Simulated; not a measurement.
**WN+ (singlet): trial inputs and their diagnosis**

2 inputs are run for WN+ (singlet) as typed; the log has to tell whether the result can be used and what must change.

Computed with an electronic-structure code, Gaussian basis. Level: the settings change from run to run.

18 further runs of the same task are left out: 5 for a known fault of the program, 6 that didn't finish, 7 set aside as unsound or not needed.

### Step 1. The geometry

The geometry is a PBE0/def2-TZVP stationary point (not a proven minimum) of the parent state, kept for this charge and spin. No spin-orbit coupling is included. Elements past krypton take def2 core potentials.

2 atoms, charge 1, spin multiplicity 1.

Atoms are counted from 1 here; the program's logs count them from 0.

Bond lengths: W1–N2 1.646 Å.

### Step 2. Try 1

File in.yaml:

```yaml
crystal:
  periodic: [false, false, false]
  atoms:
    - {symbol: W, position_ang: [0.050000, 0.000000, 1.696222]}
    - {symbol: N, position_ang: [0.000000, 0.000000, 1.646222]}
basis:
  gaussian: {orbitals: def2-SVP}
total_charge: 1
correlation: {active_space: {window: {electrons: 2, orbitals: 3}}}
```

The run is started by

```
> dft run in.yaml --threads 1 --pin off --events-out ev --progress --plain --max-ram 2393MiB
```

Standard output:

```text
Functional definition: HF
  name "HF"
  cite "Fock, Z. Phys. 61, 126 (1930) doi:10.1007/BF01340294"
  parent pbe
  exchange = exact_x
  correlation = 0
457 factors; integrals over basis functions are off by at most 5.2e-5 eV
mean field evaluation 1: about 15561.9917 eV, gradient 8.2e1 eV
mean field evaluation 2: about 15561.8685 eV, gradient 8.2e1 eV
mean field evaluation 4: about 15557.3808 eV, gradient 3.2e0 eV
mean field evaluation 8: about 15557.3597 eV, gradient 1.4e-4 eV
a density is far from that of the atoms, so the factors are made again for it
479 factors; integrals over basis functions are off by at most 3.0e-5 eV
mean field evaluation 16: about 15557.3597 eV, gradient 7.0e-4 eV
mean field 15557.35971875 eV, 571.7224245070 hartree, gradient 1.1e-6 eV, S^2 0.000000; 1 other end points of the search recorded, 0 dependent functions left out
reference 15557.35971875 eV, 571.7224245070 hartree; 10, 10 occupied and 36, 36 virtual orbitals, 479 factors
state 15556.89175916 eV, 571.7052273093 hartree
Total energy: 15556.89175916 eV, 571.7052273093 hartree
```

It took 0.6 s on 1 thread of Intel Xeon 6975P-C, shared host.

What is wrong: The run converged, which proves nothing about the input. One atom lies on top of another. The shortest distance is 0.07 Å, against 1.65 Å in the geometry of step 1. Its energy belongs to another geometry. To mend it, restore its position.

### Step 3. Try 2

File in.yaml:

```yaml
crystal:
  periodic: [false, false, false]
  atoms:
    - {symbol: W, position_ang: [0.000000, 0.000000, 0.000000]}
    - {symbol: N, position_ang: [0.000000, 0.000000, 1.646222]}
basis:
  gaussian: {orbitals: def2-SVP}
total_charge: 1
magnetization: {spin_polarized: false}
correlation: {method: bccd_t, electrons: outside_noble_gas, diis_vectors: 2}
frozen_core: true
```

Launched as before.

Standard output:

```text
Error: YAML parse error: error: line 11 column 1: unknown field `frozen_core`, expected one of crystal, accuracy, basis, kpoints, hamiltonian, magnetization, projection, total_charge, correlation, batch, efield, external_charges, scf, relax, neb, saddle, md, ramp, phonons, dielectric, real_time, elastic, magnetic_configurations, gw, evaluate, workflow, output, checkpoint, execution
  --> <input>:11:1
   |
 9 | magnetization: {spin_polarized: false}
10 | correlation: {method: bccd_t, electrons: outside_noble_gas, diis_…
11 | frozen_core: true
   | ^ unknown field `frozen_core`, expected one of crystal, accuracy, basis, kpoints, hamiltonian, magnetization, projection, total_charge, correlation, batch, efield, external_charges, scf, relax, neb, saddle, md, ramp, phonons, dielectric, real_time, elastic, magnetic_configurations, gw, evaluate, workflow, output, checkpoint, execution
```

Wall time 0.03 s (1 thread of Intel Xeon 6975P-C, shared host).

Diagnosis: The run was refused. The input holds a key that the program doesn't read here. Fix: remove it or spell it as the reference does.

### Step 4. How the runs ended

| try | level | ended | cause | time |
| --- | --- | --- | --- | --- |
| 1 | CASSCF(2,3)/def2-SVP | converged | one atom lies on top of another | 0.6 s |
| 2 | BCCD(T) on RHF/def2-SVP | refused | the input holds a key that the program doesn't read here | 0.03 s |

1 converged, 1 refused. The input that converges on a wrong geometry or spin is the dangerous one: no error points at it, so geometry and ⟨S²⟩ have to be checked.
